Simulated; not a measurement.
# TlIO3 (Pm-3m): reference runs

Aim: a first look at TlIO3 with PBE, on the cell as given and on a disturbed one.

All numbers are computed with an electronic-structure code; they aren't measurements. Logs are shortened: lines on timing, memory, paths and dates and some standing lists are left out, and cuts for length are marked.

## (1) The structure

It takes space group Pm-3m (No. 221, cubic). Conventional cell: a = 4.250 Å, b = 4.250 Å, c = 4.250 Å, α = 90.00°, β = 90.00°, γ = 90.00°. Tl (site symmetry m-3m) is surrounded by 12 O at 3.00 Å. I (site symmetry m-3m) has 6 O at 2.12 Å as nearest neighbours. Around O (site symmetry 4/mmm) lie 2 I at 2.12 Å.

The cell comes from a database or a generator and needn't be the stable form of this composition.

## (2) Single point, PBE

input.yaml

```yaml
crystal:
  lattice:
    - [4.249667, 0.0, 0.0]
    - [0.0, 4.249667, 0.0]
    - [0.0, 0.0, 4.249667]
  atoms:
    - { symbol: Tl, position: [0.0, 0.0, 0.0] }
    - { symbol: I, position: [0.5, 0.5, 0.5] }
    - { symbol: O, position: [0.0, 0.5, 0.5] }
    - { symbol: O, position: [0.5, 0.5, 0.0] }
    - { symbol: O, position: [0.5, 0.0, 0.5] }
hamiltonian:
  xc: pbe
  pseudopotentials: { kind: paw }
kpoints:
  mp_grid: { grid: [6, 6, 6] }
scf:
  occupations: { method: fermi_dirac, width: 0.05 }
output:
  forces: true
  stress: true
  eigenvalues: true
  write_density: true
  write_potential: true
  elf: true
  volumetric_format: npy
```

Potentials or basis: built-in PAW.

Started as:

```
> dft run input.yaml --threads 2 --pin off --max-ram 5120MiB --backend cpu --events-out ev --progress --plain --runs-dir out
```

Output:

```text
Warning: RAYON_NUM_THREADS=2 ignored (pool sized by the plan → 2); use --threads N
Engine: dft, x86_64-unknown-linux-gnu
Pseudopotentials: kind: paw
Pseudopotential: Tl, paw, valence charge 13, recommended cutoff 420 eV (normal), Tl.paw
Pseudopotential: I, paw, valence charge 17, recommended cutoff 420 eV (normal), I.paw
Pseudopotential: O, paw, valence charge 6, recommended cutoff 420 eV (normal), O.paw
Functional definition: PBE
  parameter kappa = 0.804
  parameter beta = 0.06672455060314922
  exchange = pbe_x(kappa = kappa, mu = beta*pi^2/3)
  correlation = pbe_c(beta = beta)
Crystal: 5 atoms, lattice volume = 76.748 Å³
Basis set: ecut = 420 eV, 1503 PW (Γ), exchange–correlation on 60×60×60 points (8 copies of the dense FFT grid, shifted against one another)
Bands: 29, of which v1, the nominal top of the filled ones, is band 24 counted from 1 (23 counted from 0)
Symmetry: 48 space group operations
Space group: Pm-3m (ITA 221), of the structure as read, at distance tolerance 4.2e-5 Å
k-points: 20 of 216
Non-local potential: Tl, projectors of the file, l = 0: 2, l = 1: 2, l = 2: 2, l = 3: 1
Non-local potential: I, projectors of the file, l = 0: 2, l = 1: 2, l = 2: 2, l = 3: 2
Non-local potential: O, projectors of the file, l = 0: 2, l = 1: 2, l = 2: 1
PAW form: soft (Blöchl's): semilocal exchange-correlation on the pseudo side does not see the compensation charge
PAW one-centre angular grid: Tl, 590 points (default); XC on 64 Gauss nodes
PAW one-centre angular grid: I, 590 points (default); XC on 64 Gauss nodes
PAW one-centre angular grid: O, 110 points (default); XC on 64 Gauss nodes
Initial density: superposition of atomic densities (neutral atoms: chi_scale 0, normalization atom), corrected by the library's trained network
Initial wavefunctions: pseudopotential atomic-orbital guess
Functional: x = pbe(κ = 0.804, μ = 0.2195149727645171), c = pbe(β = 0.06672455060314922)
SCF iter   1: F=—  HF=-20653.243928 eV  |F-HF|=—  |Δ(HF+E_count)|=         —  Δρ=3.41e-3  dr2=5.43e-3  ethr=1.77e-3  ⟨swp⟩=7.6  Hψ=3027  notcnv=0
preconditioner: auto → Resta (q_TF=auto, 2.523 Å⁻¹)  ε∞=5.6  [insulator: Δε(μ)=0.156 eV  Ē_g=12.152 eV  σ=0.050 eV  W_gap=0.54  n_scr=18 (ndim 8)  ℏωp=26.1 eV  f_vac=0.006  D(μ)=0.95/eV (n_scr^D=6)  ε∞_Penn≈5.6]
SCF iter   2: F=—  HF=-20653.243449 eV  |F-HF|=—  |Δ(HF+E_count)|=   4.80e-4  Δρ=1.93e-3  dr2=1.70e-3  ethr=1.13e-5  ⟨swp⟩=1.6  Hψ=898  notcnv=0  defer=2
SCF iter   3: F=—  HF=-20653.243328 eV  |F-HF|=—  |Δ(HF+E_count)|=   1.21e-4  Δρ=2.88e-4  dr2=7.94e-5  ethr=3.53e-6  ⟨swp⟩=2.2  Hψ=772  notcnv=0  defer=3
SCF iter   4: F=—  HF=-20653.243135 eV  |F-HF|=—  |Δ(HF+E_count)|=   1.93e-4  Δρ=8.62e-5  dr2=1.05e-5  ethr=1.65e-7  ⟨swp⟩=2.1  Hψ=790  notcnv=0  defer=3
SCF iter   5: F=—  HF=-20653.243133 eV  |F-HF|=—  |Δ(HF+E_count)|=   2.51e-6  Δρ=2.39e-5  dr2=4.34e-7  ethr=2.19e-8  ⟨swp⟩=2.1  Hψ=818  notcnv=0  defer=3
SCF iter   6: F=-20653.243133 eV  HF=-20653.243133 eV  |F-HF|=1.43e-8  |Δ(HF+E_count)|=   1.04e-8  Δρ=5.31e-6  dr2=1.27e-8  ethr=2.08e-10  ⟨swp⟩=11.8  Hψ=4296  notcnv=0
SCF 1 converged in 6 iterations: F = -20653.243133 eV  dr2 = 1.27e-8
SCF converged after 6 iterations
Free energy (F): -20653.243133 eV
Harris-Foulkes:  -20653.243133 eV  (|F-HF|=1.43e-8)
Internal energy: -20653.236203 eV  (E = F + TS)
E sigma→0 (E₀):  -20653.239668 eV
Entropy (-TS):   -0.006929 eV (-1.386 meV/atom)
Fermi energy:    9.353221 eV
--- Per-component energies (eV) ---
  E_band       = -330.814690
  E_kinetic    = 1044.368250
  E_local      = -3477.373424  (includes V_loc(G=0)·N_el)
  E_nonlocal   = 366.939799
  E_hartree    = 1534.875011
  E_xc         = -582.424648
  E_vxc        = -555.636977  (∫ρ·V_xc dr)
  E_paw        = -15443.842633  (= ΣΔE_a)
  E_vpaw       = -778.870524  (= ΣTr[D̂ρ^β])
  E_aug_tail   = 0.007144  (compensation charges beyond the density's cutoff)
  E_ewald      = -4095.785701
  E_smearing   = -0.006929  (= −TS)
  E_closure    = -0.000000  (closes the sum)
  Σ components = -20653.243133   (vs F -20653.243133, Δ=0.00e0)
--- Forces (eV/Å), atoms counted from 1 ---
  atom   1  Tl    -0.00000000    -0.00000000     0.00000000
  atom   2  I      0.00000000     0.00000000    -0.00000000
  atom   3  O      0.00000000    -0.00000000    -0.00000000
  atom   4  O      0.00000000     0.00000000    -0.00000000
  atom   5  O     -0.00000000    -0.00000000    -0.00000000
  max |Σ_I F_I| component: 6.74e-29 eV/Å
--- Stress (GPa, compression-positive) ---
        0.719689      -0.000000       0.000000
       -0.000000       0.719689       0.000000
        0.000000       0.000000       0.719689
  P = ⅓ Tr σ = 0.7197 GPa (7.197 kbar)
--- Band table (eV; the first three rows and the last of 20) ---
  k-point 0: bands = ["-38.7864", "-38.7864", "-38.7864", "-38.7829", "-38.7829", "-10.9464", "-7.8763", "-7.8763", "-0.6661", "-0.0631", "-0.0631", "-0.0277", "-0.0277", "-0.0277", "1.0458", "1.0458", "1.0458", "5.6807", "6.9710", "6.9710", "6.9710", "7.3030", "7.3030", "7.3030", "15.4691", "15.4691", "15.4691", "17.1926", "17.1926"]
  k-point 1: bands = ["-38.7864", "-38.7864", "-38.7864", "-38.7829", "-38.7826", "-10.8296", "-8.0438", "-7.8713", "-1.5423", "-0.0805", "-0.0777", "-0.0777", "-0.0448", "-0.0267", "1.1419", "1.1419", "2.3889", "5.3525", "6.9305", "6.9305", "7.2801", "7.2801", "7.2858", "7.5972", "14.5905", "15.2905", "15.2905", "15.7169", "16.5817"]
  k-point 2: bands = ["-38.7866", "-38.7866", "-38.7864", "-38.7829", "-38.7820", "-10.5377", "-8.4487", "-7.8614", "-2.3437", "-0.1622", "-0.1622", "-0.1152", "-0.0245", "-0.0076", "1.3249", "1.3249", "3.7222", "5.9283", "6.7621", "6.7621", "7.2498", "7.3161", "7.3161", "8.4966", "12.5564", "13.8204", "14.9856", "14.9856", "16.0585"]
  k-point 19: bands = ["-38.7868", "-38.7868", "-38.7868", "-38.7810", "-38.7810", "-8.6590", "-8.6590", "-8.6590", "-6.6956", "-0.0089", "-0.0089", "-0.0089", "0.0373", "0.0373", "5.0707", "5.0707", "5.0707", "5.6711", "5.6711", "6.3721", "8.1608", "8.1608", "8.1608", "8.8991", "8.8991", "8.8991", "10.9863", "15.7649", "15.7649"]
```

It took 4 s on 2 threads of Intel Xeon at 2.50GHz (Skylake/Cascade Lake), shared host; peak memory 0.4 GiB.

Results:

```
Free energy            : -20653.2431 eV
Pressure               : 0.7 GPa
Band gap on the k mesh : none (metal or under the smearing width)
```

Caveat: the pressure holds a Pulay correction of +0.5 GPa for the finite cutoff. The run has no spin-orbit coupling, so splittings on I, Tl are missing.

## (3) Single point, PBE (atoms moved at random, drawn with an rms of 0.05 Å)

input.yaml

```yaml
crystal:
  lattice:
    - [4.249667, 0.0, 0.0]
    - [0.0, 4.249667, 0.0]
    - [0.0, 0.0, 4.249667]
  atoms:
    - { symbol: Tl, position: [0.001259, -0.007771, 0.00018] }
    - { symbol: I, position: [0.499909, 0.502014, 0.500904] }
    - { symbol: O, position: [-0.000553, 0.500447, 0.503394] }
    - { symbol: O, position: [0.502, 0.487361, -0.017963] }
    - { symbol: O, position: [0.497326, -0.003544, 0.499571] }
hamiltonian:
  xc: pbe
  pseudopotentials: { kind: paw }
kpoints:
  mp_grid: { grid: [6, 6, 6] }
scf:
  occupations: { method: fermi_dirac, width: 0.05 }
output:
  forces: true
  stress: true
  eigenvalues: true
```

Potentials or basis: built-in PAW.

Started as:

```
> dft run input.yaml --threads 2 --pin off --max-ram 5120MiB --backend cpu --events-out ev --progress --plain --runs-dir out
```

Output:

```text
Warning: RAYON_NUM_THREADS=2 ignored (pool sized by the plan → 2); use --threads N
[... 6 set-up lines as earlier in the session ...]
[... 55 lines left out ...]
  atom   3  O     -0.02441417     0.00414502    -0.08802565
  atom   4  O     -0.01803899     0.10196253    -0.97827320
  atom   5  O      0.01745260    -0.39786534    -0.05493252
  max |Σ_I F_I| component: 1.84e-5 eV/Å
--- Stress (GPa, compression-positive) ---
        0.552259       0.022585      -0.060115
        0.022585       0.661502       0.258377
       -0.060115       0.258376       1.610176
  P = ⅓ Tr σ = 0.9413 GPa (9.413 kbar)
--- Band table (eV; the first three rows and the last of 112) ---
  k-point 0: bands = ["-38.7938", "-38.7900", "-38.7832", "-38.7821", "-38.7777", "-10.9765", "-7.9099", "-7.8618", "-0.6605", "-0.0678", "-0.0666", "-0.0320", "-0.0304", "-0.0302", "1.0466", "1.0534", "1.0814", "5.6788", "6.9674", "6.9713", "6.9869", "7.2950", "7.3002", "7.3204", "15.4612", "15.4711", "15.4798", "17.1493", "17.1637"]
  k-point 1: bands = ["-38.7938", "-38.7900", "-38.7833", "-38.7821", "-38.7774", "-10.8613", "-8.0752", "-7.8571", "-1.5188", "-0.0852", "-0.0804", "-0.0786", "-0.0471", "-0.0307", "1.1400", "1.1427", "2.4085", "5.3505", "6.9181", "6.9224", "7.2792", "7.2829", "7.3068", "7.6128", "14.5989", "15.2885", "15.3080", "15.7272", "16.5810"]
  k-point 2: bands = ["-38.7938", "-38.7900", "-38.7834", "-38.7822", "-38.7768", "-10.5746", "-8.4737", "-7.8472", "-2.3120", "-0.1650", "-0.1641", "-0.1185", "-0.0286", "-0.0096", "1.3237", "1.3258", "3.7277", "5.8946", "6.7431", "6.7467", "7.2686", "7.3249", "7.3311", "8.5209", "12.6198", "13.8258", "14.9783", "14.9915", "16.0714"]
  k-point 111: bands = ["-38.7942", "-38.7882", "-38.7836", "-38.7824", "-38.7758", "-8.8095", "-8.6555", "-8.6420", "-6.5798", "-0.0135", "-0.0113", "-0.0107", "0.0337", "0.0353", "5.0448", "5.0631", "5.0783", "5.6326", "5.6831", "6.3654", "8.0970", "8.1032", "8.1754", "8.8864", "8.9785", "8.9826", "11.1095", "15.7505", "15.7529"]
```

Wall time 19 s (2 threads of Intel Xeon at 2.50GHz (Skylake/Cascade Lake), shared host); peak memory 0.48 GiB.

What came out:

```yaml
Free_energy: -20653.2853 eV
Pressure: 0.9 GPa
Largest_force: 1.156 eV/Å
Band_gap_on_the_k_mesh: none (metal or under the smearing width)
```

Forces on the atoms (eV/Å):
```
Tl  -0.014  0.085 -0.016
I    0.039  0.207  1.137
O   -0.024  0.004 -0.088
O   -0.018  0.102 -0.978
O    0.017 -0.398 -0.055
```

Caveat: the pressure holds a Pulay correction of +0.5 GPa for the finite cutoff. The run has no spin-orbit coupling, so splittings on I, Tl are missing.
